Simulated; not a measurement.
# CsH: lattice vibrations and screening

Aim: for CsH, relax the cell, tighten the relaxation for response calculations and compute the phonons at Γ and, if it has a gap, its response to an electric field.

Method: DFT PBEsol, scalar-relativistic, plane waves, PAW.

## 1. The starting structure

It takes space group Fm-3m (No. 225, cubic). The conventional cell has a = 6.376 Å, b = 6.376 Å, c = 6.376 Å, α = 90.00°, β = 90.00°, γ = 90.00°. Around Cs (site symmetry m-3m) lie 6 H at 3.19 Å. Around H (site symmetry m-3m) lie 6 Cs at 3.19 Å.

As a file:

```xyz
2
Lattice="0.0000 3.1880 3.1880 3.1880 0.0000 3.1880 3.1880 3.1880 0.0000" Properties=species:S:1:pos:R:3 pbc="T T T"
Cs    0.0000    0.0000    0.0000
H     3.1880    3.1880    3.1880
```

The structure comes from the Crystallography Open Database.

## 2. A first look at the start

input.yaml reads:

```yaml
crystal:
  lattice:
    - [0.0, 3.188, 3.188]
    - [3.188, 0.0, 3.188]
    - [3.188, 3.188, 0.0]
  atoms:
    - { symbol: Cs, position: [0.0, 0.0, 0.0] }
    - { symbol: H, position: [0.5, 0.5, 0.5] }
basis:
  ecutwfc: 420
kpoints:
  mp_grid: { grid: [6, 6, 6] }
hamiltonian:
  xc: pbesol
scf:
  occupations: { method: gaussian, width: 0.1 }
output:
  forces: true
  stress: true
  eigenvalues: true
```

On the command line:

```console
dft run input.yaml --threads 1 --pin off --max-ram 2560MiB --backend cpu --events-out ev --progress --plain --runs-dir out
```

Standard output (excerpt; [...] marks lines left out):

```text
[...]
SCF converged after 6 iterations
Free energy (F): -5601.793487 eV
[...]
E sigma→0 (E₀):  -5601.793487 eV
Fermi energy:    4.305877 eV
[...]
--- Forces (eV/Å), atoms counted from 1 ---
  atom   1  Cs    -0.00000000     0.00000000    -0.00000000
  atom   2  H      0.00000000    -0.00000000    -0.00000000
[...]
--- Stress (GPa, compression-positive) ---
       -0.522659       0.000000       0.000000
       -0.000000      -0.522659      -0.000000
       -0.000000       0.000000      -0.522659
  P = ⅓ Tr σ = -0.5227 GPa (-5.227 kbar)
--- Band table (eV; the first three rows and the last of 16) ---
  k-point 0: bands = ["-18.2119", "-4.6491", "-4.6491", "-4.6491", "1.4557", "8.3717", "8.3717", "8.3717", "9.0464"]
[...]
```

It took 0.94 s on 1 thread of an Arm CPU, shared host; peak memory 0.29 GiB.

The probe gives pressure -0.5 GPa, largest force 0.00 eV/Å, gap on this mesh 2.15 eV. By this gap the next run takes a mesh of 8×8×8 and a smearing of 0.02 eV.

## 3. Full relaxation

Changes to input.yaml since step 2:

```diff
@@ -11,3 +11,3 @@
 kpoints:
-  mp_grid: { grid: [6, 6, 6] }
+  mp_grid: { grid: [8, 8, 8] }
 hamiltonian:
@@ -15,3 +15,3 @@
 scf:
-  occupations: { method: gaussian, width: 0.1 }
+  occupations: { method: gaussian, width: 0.02 }
 output:
@@ -20 +20,6 @@
   eigenvalues: true
+relax:
+  adjacent_minimum: "off"
+  f_tol: 0.005
+  max_steps: 80
+  cell: { stress_tol: 0.05 }
```

On the command line:

```console
dft run input.yaml --threads 1 --pin off --max-ram 2560MiB --backend cpu --events-out ev --progress --plain --runs-dir out
```

Standard output (excerpt; [...] marks lines left out):

```text
Warning: RAYON_NUM_THREADS=1 ignored (pool sized by the plan → 1); use --threads N
[...]
Pseudopotentials: kind: paw
Pseudopotential: Cs, paw, valence charge 9, recommended cutoff 420 eV (normal), Cs.paw
Pseudopotential: H, paw, valence charge 1, recommended cutoff 420 eV (normal), H.paw
Functional definition: PBEsol
[...]
Crystal: 2 atoms, lattice volume = 64.801 Å³
Basis set: ecut = 420 eV, 1243 PW (Γ), exchange–correlation on 64×64×64 points (8 copies of the dense FFT grid, shifted against one another)
Bands: 9, of which v1, the nominal top of the filled ones, is band 5 counted from 1 (4 counted from 0)
Symmetry: 48 space group operations
Space group: Fm-3m (ITA 225), of the structure as read, at distance tolerance 4.0e-5 Å
k-points: 29 of 512
[...]
SCF iter   1: F=—  HF=-5601.797679 eV  |F-HF|=—  |Δ(HF+E_count)|=         —  Δρ=4.35e-3  dr2=1.28e-2  ethr=1.77e-3  ⟨swp⟩=6.7  Hψ=2223  notcnv=0
[...]
  atom   2  H      0.00000000     0.00000000    -0.00000000
[...]
--- Stress (GPa, compression-positive) ---
        0.019110      -0.000000      -0.000000
       -0.000000       0.019110      -0.000000
       -0.000000      -0.000000       0.019110
  P = ⅓ Tr σ = 0.0191 GPa (0.191 kbar)
--- Band table (eV; the first three rows and the last of 29) ---
  k-point 0: bands = ["-17.7552", "-4.1261", "-4.1261", "-4.1261", "1.8106", "8.8454", "8.8454", "8.8454", "9.7417"]
[...]
--- Relaxed structure (3 steps of the walk, 3 accepted, 1 SCFs on fresh bases) ---
  F+E_penalty+E_count = -5601.79975596 eV   max|allowed force component| = 2.979e-31 eV/Å   (the final SCF, on the basis selected at the relaxed cell)
  cell:  # Å, volume = 61.0442 Å³
    - [-1.1384971886001083e-34, 3.1251541807735443, 3.1251541807735443]
    - [3.1251541807735443, 9.147814770891857e-34, 3.1251541807735443]
    - [3.1251541807735443, 3.1251541807735443, 3.471251865494115e-34]
  atoms:
    - { symbol: Cs, position: [-1.1012577772760214e-36, 1.25858031695965e-36, 1.2585803168886805e-36] }
    - { symbol: H, position: [0.5, 0.5, 0.5] }
```

Wall time 5.5 s (1 thread of an Arm CPU, shared host); peak memory 0.32 GiB.

The steps of the relaxation:

```csv
step,E - E(step 1) (eV/cell),largest force component (eV/Å),pressure (GPa),volume (Å³)
1,0.0000,0.0000,-0.52,64.80
2,-0.0045,0.0000,-0.30,63.14
3,-0.0067,0.0000,0.02,61.04
4,-0.0062,0.0000,0.02,61.04
```

Step 1 is the start. Step 4 repeats the geometry before it on a plane-wave basis chosen anew for that cell, so its energy need not be comparable with the rows above.

Lengths and angles in the start's conventional setting:

|  | before | after | change |
| --- | --- | --- | --- |
| a (Å) | 6.376 | 6.250 | -2.0 % |
| b (Å) | 6.376 | 6.250 | -2.0 % |
| c (Å) | 6.376 | 6.250 | -2.0 % |
| volume (Å³/atom) | 32.40 | 30.52 | -5.8 % |
| shortest distance (Å) | 3.188 | 3.125 | -2.0 % |
| space group (0.01 Å) | Fm-3m | Fm-3m | same |

Forces and stress were held to the start's 48 operations: a distortion of lower symmetry was not tested.

## 4. Relaxing to 0.001 eV/Å

The response runs start from a cell at rest, found with their own mesh and filling of the bands.

input.yaml reads:

```yaml
crystal:
  lattice:
    - [0.0, 3.1251541808, 3.1251541808]
    - [3.1251541808, 0.0, 3.1251541808]
    - [3.1251541808, 3.1251541808, 0.0]
  atoms:
    - { symbol: Cs, position: [0.0, 0.0, 0.0] }
    - { symbol: H, position: [0.5, 0.5, 0.5] }
basis:
  ecutwfc: 420
kpoints:
  mp_grid: { grid: [8, 8, 8] }
hamiltonian:
  xc: pbesol
scf:
  occupations: { method: fixed }
output:
  forces: true
  stress: true
  eigenvalues: true
relax:
  adjacent_minimum: "off"
  f_tol: 0.001
  max_steps: 60
  cell: { stress_tol: 0.01 }
```

On the command line:

```console
dft run input.yaml --threads 1 --pin off --max-ram 2560MiB --backend cpu --events-out ev --progress --plain --runs-dir out
```

Standard output (excerpt; [...] marks lines left out):

```text
Warning: RAYON_NUM_THREADS=1 ignored (pool sized by the plan → 1); use --threads N
[...]
[... 4 set-up lines as earlier in the session ...]
[...]
Crystal: 2 atoms, lattice volume = 61.044 Å³
Basis set: ecut = 420 eV, 1243 PW (Γ), exchange–correlation on 60×60×60 points (8 copies of the dense FFT grid, shifted against one another)
Bands: 9, of which v1, the nominal top of the filled ones, is band 5 counted from 1 (4 counted from 0)
[... 1 set-up line as earlier in the session ...]
Space group: Fm-3m (ITA 225), of the structure as read, at distance tolerance 3.9e-5 Å
k-points: 29 of 512
[...]
SCF iter   1: F=—  HF=-5601.803602 eV  |F-HF|=—  |Δ(HF+E_count)|=         —  Δρ=4.46e-3  dr2=1.22e-2  ethr=1.77e-3  ⟨swp⟩=4.2  Hψ=1664  notcnv=0  defer=50
[...]
  atom   2  H      0.00000000     0.00000000    -0.00000000
[...]
--- Stress (GPa, compression-positive) ---
        0.009741      -0.000000      -0.000000
       -0.000000       0.009741       0.000000
       -0.000000       0.000000       0.009741
  P = ⅓ Tr σ = 0.0097 GPa (0.097 kbar)
--- Band table (eV; the first three rows and the last of 29) ---
  k-point 0: bands = ["-17.7624", "-4.1344", "-4.1344", "-4.1344", "1.8048", "8.8379", "8.8379", "8.8379", "9.7307"]
[...]
--- Relaxed structure (2 steps of the walk, 2 accepted, 1 SCFs on fresh bases) ---
  F+E_penalty+E_count = -5601.79976296 eV   max|allowed force component| = 3.328e-31 eV/Å   (the final SCF, on the basis selected at the relaxed cell)
  cell:  # Å, volume = 61.1006 Å³
    - [2.5476756115369066e-35, 3.1261159323354732, 3.1261159323354732]
    - [3.1261159323354732, 3.8215290246716924e-35, 3.1261159323354732]
    - [3.1261159323354732, 3.1261159323354732, -1.2738534131347854e-35]
  atoms:
    - { symbol: Cs, position: [6.26899390566695e-38, -5.01519512453356e-38, -5.01519512453356e-38] }
    - { symbol: H, position: [0.5, 0.5, 0.5] }
```

It took 4.1 s on 1 thread of an Arm CPU, shared host; peak memory 0.31 GiB.

The steps of the relaxation:

```csv
step,energy from step 1 (eV/cell),largest force component (eV/Å),pressure (GPa),volume (Å³)
1,0.0000,0.0000,0.02,61.04
2,0.0000,0.0000,0.01,61.10
3,0.0000,0.0000,0.01,61.10
```

Step 1 is the start. Step 3 repeats the geometry before it on a plane-wave basis chosen anew for that cell, so its energy need not be comparable with the rows above.

Lengths and angles in the start's conventional setting:

|  | before | after | change |
| --- | --- | --- | --- |
| a (Å) | 6.250 | 6.252 | 0.0 % |
| b (Å) | 6.250 | 6.252 | 0.0 % |
| c (Å) | 6.250 | 6.252 | 0.0 % |
| volume (Å³/atom) | 30.52 | 30.55 | +0.1 % |
| shortest distance (Å) | 3.125 | 3.126 | 0.0 % |
| space group (0.01 Å) | Fm-3m | Fm-3m | same |

The run keeps the 48 symmetry operations of the start, so it could not have lowered the symmetry.

## 5. Phonons at the zone centre

input.yaml reads:

```yaml
crystal:
  lattice:
    - [0.0, 3.1261159323, 3.1261159323]
    - [3.1261159323, 0.0, 3.1261159323]
    - [3.1261159323, 3.1261159323, 0.0]
  atoms:
    - { symbol: Cs, position: [0.0, 0.0, 0.0] }
    - { symbol: H, position: [0.5, 0.5, 0.5] }
basis:
  ecutwfc: 420
kpoints:
  mp_grid: { grid: [8, 8, 8] }
hamiltonian:
  xc: pbesol
scf:
  occupations: { method: fixed }
output:
  eigenvalues: true
phonons:
  method: dfpt
  dielectric: true
  rigid_motions: translations
  raman: true
  eigenvectors: true
```

On the command line:

```console
dft run input.yaml --threads 1 --pin off --max-ram 2560MiB --backend cpu --events-out ev --progress --plain --runs-dir out
```

Standard output:

```text
Warning: RAYON_NUM_THREADS=1 ignored (pool sized by the plan → 1); use --threads N
Engine: dft, aarch64-unknown-linux-gnu
[... 4 set-up lines as earlier in the session ...]
  exchange = pbesol_x
  correlation = pbesol_c
Crystal: 2 atoms, lattice volume = 61.101 Å³
Basis set: ecut = 420 eV, 1243 PW (Γ), exchange–correlation on 60×60×60 points (8 copies of the dense FFT grid, shifted against one another)
Bands: 9, of which v1, the nominal top of the filled ones, is band 5 counted from 1 (4 counted from 0)
[... 1 set-up line as earlier in the session ...]
k-points: 59 of 512 (irreducible under 8 space group operations, time reversal used)
Non-local potential: Cs, projectors of the file, l = 0: 3, l = 1: 2, l = 2: 2, l = 3: 2
Non-local potential: H, projectors of the file, l = 0: 2, l = 1: 1
PAW form: soft (Blöchl's): semilocal exchange-correlation on the pseudo side does not see the compensation charge
PAW frozen core: Cs, regenerated for the run's functional, and the local potential with it (the file was generated under x = pbe(κ = 0.804, μ = 0.2195149727645171), c = pbe(β = 0.06672455060314922))
PAW one-centre angular grid: Cs, 194 points (default); XC on 64 Gauss nodes
PAW one-centre angular grid: H, 110 points (default); XC on 64 Gauss nodes
Initial density: superposition of atomic densities (neutral atoms: chi_scale 0, normalization atom), corrected by the library's trained network
Initial wavefunctions: pseudopotential atomic-orbital guess
Functional: x = pbesol(κ = 0.804, μ = 0.12345679012345678), c = pbesol(β = 0.046)
SCF iter   1: F=—  HF=-5601.803619 eV  |F-HF|=—  |Δ(HF+E_count)|=         —  Δρ=4.45e-3  dr2=1.22e-2  ethr=1.77e-3  ⟨swp⟩=4.2  Hψ=3377  notcnv=0  defer=108
preconditioner: auto → none  [insulator: Δε(μ)=1.948 eV  Ē_g=11.424 eV  n_scr=14 (ndim 8)  ℏωp=13.4 eV  f_vac=0.014  ε∞_Penn≈2.4]
SCF iter   2: F=—  HF=-5601.799844 eV  |F-HF|=—  |Δ(HF+E_count)|=   3.77e-3  Δρ=1.05e-3  dr2=6.06e-4  ethr=1.22e-4  ⟨swp⟩=2.0  Hψ=1132  notcnv=0  defer=113
SCF iter   3: F=—  HF=-5601.799756 eV  |F-HF|=—  |Δ(HF+E_count)|=   8.87e-5  Δρ=2.28e-4  dr2=2.26e-5  ethr=6.06e-6  ⟨swp⟩=2.0  Hψ=700  notcnv=0  defer=113
SCF iter   4: F=—  HF=-5601.799763 eV  |F-HF|=—  |Δ(HF+E_count)|=   6.83e-6  Δρ=5.78e-5  dr2=1.14e-6  ethr=2.26e-7  ⟨swp⟩=2.0  Hψ=774  notcnv=0  defer=87
SCF iter   5: F=—  HF=-5601.799763 eV  |F-HF|=—  |Δ(HF+E_count)|=   3.68e-7  Δρ=7.53e-6  dr2=2.85e-8  ethr=1.14e-8  ⟨swp⟩=2.1  Hψ=814  notcnv=0  defer=16
SCF iter   6: F=—  HF=-5601.799763 eV  |F-HF|=—  |Δ(HF+E_count)|=   1.12e-8  Δρ=7.19e-7  dr2=3.52e-10  ethr=2.85e-10  ⟨swp⟩=2.0  Hψ=765  notcnv=0  defer=17
SCF iter   7: F=-5601.799763 eV  HF=-5601.799763 eV  |F-HF|=5.46e-12  |Δ(HF+E_count)|=  7.19e-10  Δρ=1.18e-7  dr2=8.32e-12  ethr=1.00e-12  ⟨swp⟩=8.8  Hψ=3712  notcnv=0
SCF 1 converged in 7 iterations: F = -5601.799763 eV  dr2 = 8.32e-12
DFPT response loops at Γ: preconditioner auto → none (the input reference at scf.mixing.eps_inf says where Resta's filter doesn't serve); β = 0.50; Broyden in place of MSR1
── the response to a field inside a basis, on 10×10×10 k-points: an SCF that follows is theirs, and a resumed run solves both again ──
Bands: 6, of which v1, the nominal top of the filled ones, is band 5 counted from 1 (4 counted from 0)
k-points: 110 of 1000 (irreducible under 12 space group operations)
Initial density: handed on by an earlier stage of this run
Initial wavefunctions: pseudopotential atomic-orbital guess (no wavefunctions were taken with the density)
Eigensolver: Dense (110 Hₖ)
SCF iter   1: F=—  HF=-5601.799567 eV  |F-HF|=—  |Δ(HF+E_count)|=         —  Δρ=1.39e-4  dr2=1.91e-6  ethr=1.00e-1
preconditioner: auto → none  [insulator: Δε(μ)=2.165 eV  Ē_g=9.648 eV  n_scr=14 (ndim 8)  ℏωp=13.4 eV  f_vac=0.011  ε∞_Penn≈2.9]
SCF iter   2: F=—  HF=-5601.799570 eV  |F-HF|=—  |Δ(HF+E_count)|=   2.66e-6  Δρ=6.92e-5  dr2=4.55e-7  ethr=1.91e-8
SCF iter   3: F=—  HF=-5601.799571 eV  |F-HF|=—  |Δ(HF+E_count)|=   1.01e-6  Δρ=5.99e-6  dr2=1.04e-8  ethr=4.55e-9
SCF iter   4: F=-5601.799571 eV  HF=-5601.799571 eV  |F-HF|=3.46e-11  |Δ(HF+E_count)|=   1.03e-9  Δρ=4.12e-7  dr2=6.38e-11  ethr=1.04e-10
SCF 1 converged in 4 iterations: F = -5601.799571 eV  dr2 = 6.38e-11
DFPT response loops at Γ: mixed as the last ones told, above
DFPT response loops at Γ: mixed as the last ones told, above
SCF converged after 7 iterations
Free energy (F): -5601.799763 eV
Harris-Foulkes:  -5601.799763 eV  (|F-HF|=5.46e-12)
Internal energy: -5601.799763 eV  (E = F + TS)
E sigma→0 (E₀):  -5601.799763 eV
Fermi energy:    3.711759 eV
--- Per-component energies (eV) ---
  E_band       = -56.663143
  E_kinetic    = 155.377468
  E_local      = -252.909513  (includes V_loc(G=0)·N_el)
  E_nonlocal   = 32.435661
  E_hartree    = 84.243896
  E_xc         = -181.662292
  E_vxc        = -137.825353  (∫ρ·V_xc dr)
  E_paw        = -4983.900879  (= ΣΔE_a)
  E_vpaw       = -22.228116  (= ΣTr[D̂ρ^β])
  E_aug_tail   = -0.001039  (compensation charges beyond the density's cutoff)
  E_ewald      = -455.527225
  E_core_change = 0.144160  (= ΣΔE_core)
  E_smearing   = -0.000000  (= −TS)
  E_closure    = -0.000000  (closes the sum)
  Σ components = -5601.799763   (vs F -5601.799763, Δ=0.00e0)
--- Band table (eV; the first three rows and the last of 59) ---
  k-point 0: bands = ["-17.7624", "-4.1344", "-4.1344", "-4.1344", "1.8048", "8.8379", "8.8379", "8.8379", "9.7307"]
  k-point 1: bands = ["-17.7481", "-4.3065", "-4.1509", "-4.1509", "2.0734", "8.3071", "8.9536", "8.9536", "9.4703"]
  k-point 2: bands = ["-17.7133", "-4.6801", "-4.1902", "-4.1902", "2.7055", "7.1914", "8.8622", "8.8622", "9.5823"]
  k-point 58: bands = ["-17.6311", "-4.7344", "-4.7344", "-4.5156", "2.8604", "7.8064", "7.8064", "8.8248", "12.2649"]
--- Phonons (Γ-DFPT): 2 representative perturbations + reference, on 59 of 512 k-points (Σ response iterations 6) ---
  k mesh reduced under 8 symmetry operations, with k and −k counted as one. Each operation leaves every solved perturbation unchanged. A smaller set is not considered because the run solves the response to a homogeneous field
  ASR residual: 1.340e-4 → 0.000e0 eV/Å²; symmetrization residual: 2.619e-7 eV/Å²
  ASR residual per site (eV/Å²): 1.34e-4 8.43e-5
  Γ frequencies (cm⁻¹): 0.00 0.00 0.00 402.09 402.09 402.09
  ε∞ (high-frequency dielectric tensor):
        3.295872     0.000000     0.000000
        0.000000     3.295872    -0.000000
        0.000000    -0.000000     3.295872
  ε⁰ (static dielectric tensor: ions relaxed, cell fixed):
        9.688963     0.000000    -0.000000
        0.000000     9.688963    -0.000000
       -0.000000    -0.000000     9.688963
  ε⁰ − ε∞ (ionic part):
        6.393091     0.000000    -0.000000
        0.000000     6.393091    -0.000000
       -0.000000    -0.000000     6.393091
  softest optical mode at Γ: 402.09 cm⁻¹; the repairs (sum rule, projections) moved no ω² at Γ by more than (4.81 cm⁻¹)²
  Born effective charges Z* (e; rows j = field, columns β = displacement):
    site 0:
         1.13314    0.00000   -0.00000
        -0.00000    1.13314    0.00000
        -0.00000   -0.00000    1.13314
    site 1:
        -1.13314   -0.00000    0.00000
         0.00000   -1.13314   -0.00000
         0.00000    0.00000   -1.13314
  Z* charge neutrality: 2.603e-4 e pre-enforcement
  solved inside a basis spanned on kpoints, on 10×10×10 k-points: ε∞ is read to err by 7.1e-3, Z* by 9.6e-3 e (field_mesh: kpoints solves on kpoints); Z* is corrected for what the basis lacks
  Raman tensors (in the event stream and the table raman_tensors.tsv): an entry may err by 6.1e-4 Å², one of the second-order susceptibility by 2.2e-19 pm/V (basis, points and sum rule); their sum over the sites missed zero by 6.635e-21 Å² ahead of its enforcement
  optical modes at Γ without the LO–TO term, one row a degenerate level:
      ω (cm⁻¹)  modes    IR ((D/Å)²/amu)  static Raman (Å⁴/amu)  depolarisation
        402.09      3            88.8329                 0.0000               —
  optical modes at Γ + LO–TO along q̂ = [1.0000, 0.0000, 0.0000]:
      ω (cm⁻¹)  modes    IR ((D/Å)²/amu)  static Raman (Å⁴/amu)  depolarisation
        402.09      2            59.2219                 0.0000               —
        689.42      1            29.6110                 0.0000               —
  optical modes at Γ + LO–TO along q̂ = [0.0000, 1.0000, 0.0000]:
      ω (cm⁻¹)  modes    IR ((D/Å)²/amu)  static Raman (Å⁴/amu)  depolarisation
        402.09      2            59.2219                 0.0000               —
        689.42      1            29.6110                 0.0000               —
  optical modes at Γ + LO–TO along q̂ = [0.0000, 0.0000, 1.0000]:
      ω (cm⁻¹)  modes    IR ((D/Å)²/amu)  static Raman (Å⁴/amu)  depolarisation
        402.09      2            59.2219                 0.0000               —
        689.42      1            29.6110                 0.0000               —
```

It took 2.5 min on 1 thread of an Arm CPU, shared host; peak memory 0.67 GiB.

The optical modes at Γ, the three translations left out and without the macroscopic field of LO modes (i: imaginary):

```
cm⁻¹   meV  modes  IR intensity ((D/Å)²/amu)  Raman activity (Å⁴/amu)
 402  49.9      3                      88.83                      0.0
```

Displacements in the lowest optical mode (402 cm⁻¹), eigenvector over the root of the mass, scaled so that the longest move is 1. It is one member of a degenerate level, so its direction within the level is arbitrary.

```
atom      x     y     z
 Cs1   0.01  0.00  0.00
  H2  -1.00  0.09  0.00
```

Diagonal Born charges in e, distinct sites:

```
atom   Z*xx   Z*yy   Z*zz   mean
 Cs1   1.13   1.13   1.13   1.13
  H2  -1.13  -1.13  -1.13  -1.13
```

Each polar mode adds Δε = (4.92064×10⁷/V)·S/ν² along x (S its oscillator strength in e²/amu, ν in cm⁻¹, V = 61.10 Å³):

```
ν (cm⁻¹)    S_xx    Δε
   402.1  1.2835  6.39
```

The sum is 6.39; with ε∞,xx = 3.30 that makes 9.69, and the run's static tensor has 9.69.

For a wave vector along x the longitudinal modes lie at 689 cm⁻¹. The Lyddane–Sachs–Teller product Π(ν_LO/ν_TO)² = 2.94 matches ε0/ε∞ = 2.94.

## 6. Summary of results

| quantity | value |
| --- | --- |
| relaxed cell (conventional) | a = 6.252 Å, b = 6.252 Å, c = 6.252 Å, α = 90.00°, β = 90.00°, γ = 90.00° |
| space group (0.01 Å) | Fm-3m (No. 225) |
| volume | 30.55 Å³/atom |
| formation energy (elements from runs with the same settings, not shown) | -0.20 eV/atom |
| optical modes at Γ (without the LO field) | 402 cm⁻¹ |
| ε∞, principal values | 3.30 |
| ε0 with the ions free | 9.7 |
| mean Born charges | Cs +1.13, H -1.13 e |
| LO modes for q along x | 689 cm⁻¹ |

**Reading.** The cell shrank by 5.7 % in volume on relaxing. That is more than thermal expansion of the reported cell explains. All optical modes at Γ are real, so no distortion that keeps the cell lowers the energy to second order; other wave vectors were not tested by this run. The ions give 66 % of the static dielectric constant.
